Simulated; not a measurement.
# An interface of Ta on Au, part 2 of 2

This session takes Au and sets out to strain Ta to the base's plane, then build the interface, and read its line-up and energy.

DFT PBEsol, scalar-relativistic, plane waves, PAW.

### 7 Relaxing the stack


input.yaml

```yaml
crystal:
  lattice:
    - [2.8877312819, 0.0, 0.0]
    - [-1.443865641, 2.5008486494, 0.0]
    - [14.4233484502, 8.3273241103, 19.2152340505]
  atoms:
    - { symbol: Au, position: [0.4933771141, 0.246688557, 0.0260210205] }
    - { symbol: Au, position: [0.342871693, 0.1714358465, 0.1487269273] }
    - { symbol: Au, position: [0.1923662718, 0.0961831359, 0.2714328341] }
    - { symbol: Au, position: [0.0418608507, 0.0209304253, 0.3941387409] }
    - { symbol: Ta, position: [0.0418608507, 0.0209304253, 0.5191387409] }
    - { symbol: Ta, position: [0.1923662718, 0.0961831359, 0.6464328341] }
    - { symbol: Ta, position: [0.342871693, 0.1714358465, 0.7737269273] }
    - { symbol: Ta, position: [0.4933771141, 0.246688557, 0.9010210205] }
basis:
  ecutwfc: 420
kpoints:
  mp_grid: { grid: [12, 12, 2] }
hamiltonian:
  xc: pbesol
scf:
  occupations: { method: gaussian, width: 0.1 }
output:
  forces: true
  stress: true
  eigenvalues: true
  populations: true
relax:
  adjacent_minimum: "off"
  f_tol: 0.02
  max_steps: 70
  cell: { fix: [a, b, gamma], stress_tol: 0.15 }
```

Log:

```text
Warning: RAYON_NUM_THREADS=1 ignored (pool sized by the plan → 1); use --threads N
Engine: dft, aarch64-unknown-linux-gnu
Pseudopotentials: kind: paw
Pseudopotential: Au, paw, valence charge 19, recommended cutoff 420 eV (normal), Au.paw
Pseudopotential: Ta, paw, valence charge 13, recommended cutoff 420 eV (normal), Ta.paw
Functional definition: PBEsol
  exchange = pbesol_x
  correlation = pbesol_c
Crystal: 8 atoms, lattice volume = 138.768 Å³
Basis set: ecut = 420 eV, 2699 PW (Γ), exchange–correlation on 40×40×360 points (8 copies of the dense FFT grid, shifted against one another)
Bands: 77, of which v1, the nominal top of the filled ones, is band 64 counted from 1 (63 counted from 0)
Symmetry: 4 space group operations
Space group: C2/m (ITA 12), of the structure as read, at distance tolerance 5.2e-5 Å
k-points: 86 of 288
Non-local potential: Au, projectors of the file, l = 0: 3, l = 1: 2, l = 2: 2, l = 3: 1
Non-local potential: Ta, projectors of the file, l = 0: 3, l = 1: 2, l = 2: 2, l = 3: 1
PAW form: soft (Blöchl's): semilocal exchange-correlation on the pseudo side does not see the compensation charge
PAW frozen core: Au, regenerated for the run's functional, and the local potential with it (the file was generated under x = pbe(κ = 0.804, μ = 0.2195149727645171), c = pbe(β = 0.06672455060314922))
PAW frozen core: Ta, regenerated for the run's functional, and the local potential with it (the file was generated under x = pbe(κ = 0.804, μ = 0.2195149727645171), c = pbe(β = 0.06672455060314922))
PAW one-centre angular grid: Au, 590 points (default); XC on 64 Gauss nodes
PAW one-centre angular grid: Ta, 590 points (default); XC on 64 Gauss nodes
Initial density: superposition of atomic densities (neutral atoms: chi_scale 0, normalization atom), corrected by the library's trained network
Initial wavefunctions: pseudopotential atomic-orbital guess
Functional: x = pbesol(κ = 0.804, μ = 0.12345679012345678), c = pbesol(β = 0.046)
SCF iter   1: F=—  HF=-91254.273471 eV  |F-HF|=—  |Δ(HF+E_count)|=         —  Δρ=1.55e-2  dr2=9.78e0  ethr=1.77e-3  ⟨swp⟩=5.0  Hψ=20727  notcnv=0  defer=69
preconditioner: auto → Kerker (q_TF=auto, 2.692 Å⁻¹)  [metal: Δε(μ)=0.012 eV  Ē_g=6.424 eV  σ=0.100 eV  W_gap=0.07  n_scr=52 (ndim 8)  ℏωp=25.2 eV  f_vac=0.000  D(μ)=5.17/eV (n_scr^D=38)]
SCF iter   2: F=—  HF=-91254.152088 eV  |F-HF|=—  |Δ(HF+E_count)|=   1.21e-1  Δρ=8.04e-3  dr2=3.84e0  ethr=1.77e-3  ⟨swp⟩=1.0  Hψ=7654  notcnv=0  defer=74
SCF iter   3: F=—  HF=-91254.089692 eV  |F-HF|=—  |Δ(HF+E_count)|=   6.24e-2  Δρ=1.72e-3  dr2=7.87e-2  ethr=1.77e-3  ⟨swp⟩=1.0  Hψ=6159  notcnv=0  defer=74
SCF iter   4: F=—  HF=-91254.086923 eV  |F-HF|=—  |Δ(HF+E_count)|=   2.77e-3  Δρ=4.81e-4  dr2=1.85e-2  ethr=6.15e-5  ⟨swp⟩=1.0  Hψ=7620  notcnv=0  defer=140
SCF iter   5: F=—  HF=-91254.086457 eV  |F-HF|=—  |Δ(HF+E_count)|=   4.66e-4  Δρ=1.68e-4  dr2=6.49e-4  ethr=1.44e-5  ⟨swp⟩=1.0  Hψ=6144  notcnv=0  defer=140
SCF iter   6: F=—  HF=-91254.086433 eV  |F-HF|=—  |Δ(HF+E_count)|=   2.44e-5  Δρ=3.98e-5  dr2=2.04e-5  ethr=5.07e-7  ⟨swp⟩=1.1  Hψ=6150  notcnv=0  defer=140
SCF iter   7: F=—  HF=-91254.086603 eV  |F-HF|=—  |Δ(HF+E_count)|=   1.70e-4  Δρ=1.12e-5  dr2=5.00e-7  ethr=1.59e-8  ⟨swp⟩=1.3  Hψ=6243  notcnv=0  defer=147
SCF iter   8: F=—  HF=-91254.086603 eV  |F-HF|=—  |Δ(HF+E_count)|=   1.44e-8  Δρ=3.51e-6  dr2=1.09e-7  ethr=7.81e-11  ⟨swp⟩=10.3  Hψ=25700  notcnv=0
SCF iter   9: F=-91254.086603 eV  HF=-91254.086603 eV  |F-HF|=8.66e-9  |Δ(HF+E_count)|=   6.97e-9  Δρ=1.04e-6  dr2=9.40e-9  ethr=7.81e-11  ⟨swp⟩=3.1  Hψ=17988  notcnv=0
SCF 1 converged in 9 iterations: F = -91254.086603 eV  dr2 = 9.40e-9
relax step   1: F+E_penalty+E_count = -91254.08660266 eV  Δ(F+E_penalty+E_count) = +0.000e0 eV  max|allowed force component| = 3.768e-1 eV/Å  Δτ_max = 0.0000 Å  P = +1.489 GPa  Ω = 138.768 Å³  fix = [a, b, gamma]  reactions: a -0.828, b +6.686 GPa; gamma +4.338 GPa/rad  (9 SCF iters, dr2 threshold 1.00e-7 eV, accepted)
[... 16 lines left out ...]
relax step   2: F+E_penalty+E_count = -91254.24102861 eV  Δ(F+E_penalty+E_count) = -1.544e-1 eV  max|allowed force component| = 5.467e-1 eV/Å  Δτ_max = 0.1949 Å  P = +4.466 GPa  Ω = 136.891 Å³  energy of the carried Pulay correction = +6.149e-4 eV  fix = [a, b, gamma]  reactions: a +2.953, b +7.359 GPa; gamma +2.544 GPa/rad  (8 SCF iters, dr2 threshold 8.00e-7 eV, accepted)
[... 12 lines left out ...]
relax step   3: F+E_penalty+E_count = -91254.28336138 eV  Δ(F+E_penalty+E_count) = -4.233e-2 eV  max|allowed force component| = 8.615e-2 eV/Å  Δτ_max = 0.0399 Å  P = +2.198 GPa  Ω = 138.117 Å³  energy of the carried Pulay correction = +2.124e-4 eV  fix = [a, b, gamma]  reactions: a +0.820, b +6.222 GPa; gamma +3.119 GPa/rad  (7 SCF iters, dr2 threshold 8.00e-7 eV, accepted)
[... 11 lines left out ...]
relax step   4: F+E_penalty+E_count = -91254.28537751 eV  Δ(F+E_penalty+E_count) = -2.016e-3 eV  max|allowed force component| = 7.734e-3 eV/Å  Δτ_max = 0.0128 Å  P = +2.507 GPa  Ω = 137.890 Å³  energy of the carried Pulay correction = +2.869e-4 eV  fix = [a, b, gamma]  reactions: a +1.161, b +6.397 GPa; gamma +3.023 GPa/rad  (6 SCF iters, dr2 threshold 5.19e-7 eV, accepted)
[... 11 lines left out ...]
relax step   5: F+E_penalty+E_count = -91254.28517871 eV  Δ(F+E_penalty+E_count) = +1.988e-4 eV  max|allowed force component| = 7.999e-3 eV/Å  Δτ_max = 0.0000 Å  P = +2.505 GPa  Ω = 137.890 Å³  fix = [a, b, gamma]  reactions: a +1.160, b +6.396 GPa; gamma +3.023 GPa/rad  stress off target by 5.54e-2 GPa on what of the cell is left free  SCF on the basis re-selected at this cell (its energy is not comparable with the rows above)  (6 SCF iters)
basis re-selected at this cell: Δ(F+E_penalty+E_count) = +1.988e-4 eV, ΔP = -0.001 GPa vs the last step (what re-selecting the basis moved, of the pressure what is left beyond the Pulay correction that the steps carried, after the strain that the cell walked since its last selection, with what the two solves' SCF thresholds leave and, on support functions, any second-order correction that the steps lacked; it is no measure of the basis error at this ecutwfc). This SCF's stress stands 5.54e-2 GPa from its target on what of the cell is left free (relax.cell.stress_tol is 1.50e-1 GPa) and its largest allowed force component is 8.00e-3 eV/Å (relax.f_tol is 2.00e-2 eV/Å): within both
SCF converged after 6 iterations
Free energy (F): -91254.285179 eV
Harris-Foulkes:  -91254.285179 eV  (|F-HF|=8.73e-11)
Internal energy: -91254.260384 eV  (E = F + TS)
E sigma→0 (E₀):  -91254.272781 eV
Entropy (-TS):   -0.024795 eV (-3.099 meV/atom)
Fermi energy:    20.076084 eV
--- Per-component energies (eV) ---
  E_band       = -1245.320309
  E_kinetic    = 3887.133375
  E_local      = -15546.763662  (includes V_loc(G=0)·N_el)
  E_nonlocal   = 378.343204
  E_hartree    = 6933.414518
  E_xc         = -1777.031281
  E_vxc        = -1917.342432  (∫ρ·V_xc dr)
  E_paw        = -71351.915956  (= ΣΔE_a)
  E_vpaw       = -1913.527133  (= ΣTr[D̂ρ^β])
  E_aug_tail   = 0.006131  (compensation charges beyond the density's cutoff)
  E_ewald      = -13779.539214
  E_core_change = 2.092502  (= ΣΔE_core)
  E_smearing   = -0.024795  (= −TS)
  E_closure    = 0.000000  (closes the sum)
  Σ components = -91254.285179   (vs F -91254.285179, Δ=0.00e0)
--- Forces (eV/Å), atoms counted from 1 ---
  atom   1  Au     0.00007364     0.00004252     0.00665554
  atom   2  Au     0.00143184     0.00082667    -0.00799896
  atom   3  Au    -0.00143184    -0.00082667     0.00799896
  atom   4  Au    -0.00007364    -0.00004252    -0.00665554
  atom   5  Ta    -0.00121634    -0.00070226     0.00133544
  atom   6  Ta    -0.00047464    -0.00027404    -0.00549240
  atom   7  Ta     0.00047464     0.00027404     0.00549240
  atom   8  Ta     0.00121634     0.00070226    -0.00133544
  max |Σ_I F_I| component: 4.34e-19 eV/Å
--- Stress (GPa, compression-positive) ---
        1.668746      -3.652632      -0.019094
       -3.652632       5.886442      -0.011024
       -0.019094      -0.011024      -0.038796
  P = ⅓ Tr σ = 2.5055 GPa (25.055 kbar)
--- Band table (eV; the first three rows and the last of 86) ---
  k-point 0: bands = ["-85.9218", "-85.9218", "-85.3862", "-85.3810", "-47.4560", "-47.4555", "-47.1557", "-47.0931", "-37.3934", "-37.3928", "-37.1993", "-37.1993", "-37.1864", "-37.1864", "-36.8435", "-36.7434", "-36.7089", "-36.7074", "-36.6933", "-36.6933", "-14.4411", "-14.2608", "-13.7991", "-13.4622", "-13.4547", "-13.4174", "-13.4171", "-13.2946", "-13.1946", "-13.1578", "-13.1122", "-13.0474", "10.3152", "10.8581", "11.7088", "12.4712", "12.6009", "13.0822", "13.8027", "14.7175", "15.1759", "15.1793", "15.1795", "15.1823", "15.2280", "15.3864", "15.5429", "15.5443", "15.5456", "15.5491", "16.2719", "16.4552", "16.4709", "16.5729", "16.5902", "17.0634", "17.0880", "17.7299", "17.7552", "17.8871", "18.9236", "19.1555", "19.3357", "20.2070", "20.4598", "20.7698", "20.9100", "21.1547", "21.2633", "21.3609", "21.3955", "21.7909", "21.9963", "23.1466", "23.5432", "23.8355", "24.3786"]
[... 3 lines left out ...]
--- Relaxed structure (4 steps of the walk, 4 accepted, 1 SCFs on fresh bases) ---
  F+E_penalty+E_count = -91254.28517871 eV   max|allowed force component| = 7.999e-3 eV/Å   (the final SCF, on the basis selected at the relaxed cell)
  cell:  # Å, volume = 137.8895 Å³
    - [2.8873650937475857, -0.0002114187996926491, -0.0459861612953355]
    - [-1.4438656409752015, 2.5008486494143165, 2.622050551029451e-12]
    - [14.114913565641698, 8.149249146879958, 18.797046765878115]
  atoms:
    - { symbol: Au, position: [0.458090998113838, 0.22904549903191904, 0.022321595810072047] }
    - { symbol: Au, position: [0.3292815766817494, 0.1646407883158746, 0.14756473543307544] }
    - { symbol: Au, position: [0.20595638811825046, 0.10297819403412523, 0.2725950259669246] }
    - { symbol: Au, position: [0.07714696668616261, 0.0385734833180813, 0.3978381655899279] }
    - { symbol: Ta, position: [-0.020896079578707205, -0.010448039814353383, 0.5186576581635702] }
    - { symbol: Ta, position: [0.17041783430756574, 0.08520891712878287, 0.6464888760029465] }
    - { symbol: Ta, position: [0.36482013049243456, 0.18241006522121683, 0.7736708853970535] }
    - { symbol: Ta, position: [0.5561340443787071, 0.27806702216435353, 0.9015021032364298] }
--- Löwdin populations: 8 sites ---
  site symbol       q [e]
     0     Au     18.6871
     1     Au     18.8774
     2     Au     18.8774
     3     Au     18.6871
     4     Ta     12.9910
     5     Ta     12.9032
     6     Ta     12.9032
     7     Ta     12.9910
  spilling = 0.008458 (of n_electrons = 128.000000)
```

It took 3.5 min on 1 thread of an Arm CPU, shared host; peak memory 0.86 GiB.

Relaxation path:

```csv
step,E - E(step 1) (eV/cell),largest force component (eV/Å),pressure (GPa),volume (Å³)
1,0.0000,0.3768,1.49,138.77
2,-0.1544,0.5467,4.47,136.89
3,-0.1968,0.0862,2.20,138.12
4,-0.1988,0.0077,2.51,137.89
5,-0.1986,0.0080,2.51,137.89
```

Step 1 is the start. Step 5 repeats the geometry before it on a plane-wave basis chosen anew for that cell, so its energy need not be comparable with the rows above.

|  | before | after | change |
| --- | --- | --- | --- |
| a (Å) | 2.888 | 2.888 | 0.0 % |
| b (Å) | 2.888 | 2.888 | 0.0 % |
| c (Å) | 25.428 | 24.879 | -2.2 % |
| β (°) | 55.44 | 56.27 | +1.5 % |
| volume (Å³/atom) | 17.35 | 17.24 | -0.6 % |
| shortest distance (Å) | 2.834 | 2.825 | -0.3 % |
| space group (0.01 Å) | C2/m | C2/m | same |

The run keeps the 4 symmetry operations of the start, so it could not have lowered the symmetry.

Plane-averaged electrostatic potential energy of an electron across the stack, counted from the Fermi level:

(z (Å), V (eV)): (0.00, -13.18), (0.42, -17.38), (0.85, -13.32), (1.06, -8.23), (1.49, 0.11), (1.91, -1.39), (2.33, -11.58), (2.76, -17.02), (3.18, -14.00), (3.39, -9.35), (3.82, -0.15), (4.24, -0.59), (4.67, -10.34), (5.09, -16.81), (5.30, -16.87), (5.73, -10.66), (6.15, -0.81), (6.58, -0.21), (7.00, -9.28), (7.43, -16.76), (7.64, -17.34), (8.06, -12.37), (8.49, -2.73), (8.91, -2.81), (9.33, -11.54), (9.55, -16.86), (9.97, -21.18), (10.40, -13.04), (10.82, -3.33), (11.24, -1.16), (11.46, -3.75), (11.88, -13.72), (12.30, -21.20), (12.73, -15.74), (13.15, -5.29), (13.58, -0.94), (13.79, -2.39), (14.21, -11.25), (14.64, -20.51), (15.06, -17.93), (15.49, -7.30), (15.70, -3.09), (16.12, -1.26), (16.55, -8.58), (16.97, -18.99), (17.40, -20.14), (17.82, -10.55), (18.03, -5.70), (18.46, -1.34), (18.88, -8.24)

By site:

```tsv
atom	Löwdin electrons
Au1	18.69
Au2	18.88
Au3	18.88
Au4	18.69
Ta5	12.99
Ta6	12.90
Ta7	12.90
Ta8	12.99
```

The Löwdin counts miss 1.08 of the 128 electrons, which the atomic orbitals do not span, so they are no charges.

The plane's vectors are held, so a pressure remains.

### 8 What the interface gives

```tsv
quantity	value
distance across the interface (one of the two)	2.31 Å
slope of the mean potential in base and film	0.000, 0.000 eV/Å
```

### 9 Results

What follows sums up all 2 parts.

```
                                quantity                                                                             value
strain of the film in the plane (xx, yy)                                                                    -2.2 %, -2.2 %
               strain energy of the film  -150 meV/atom (negative: the film found a lower structure, or the meshes differ)
```

What this shows: Strained to the base's plane, the film's bulk left its structure, so no offsets or interface energies are read from this stack. Spin-orbit coupling is left out for Au, Ta.
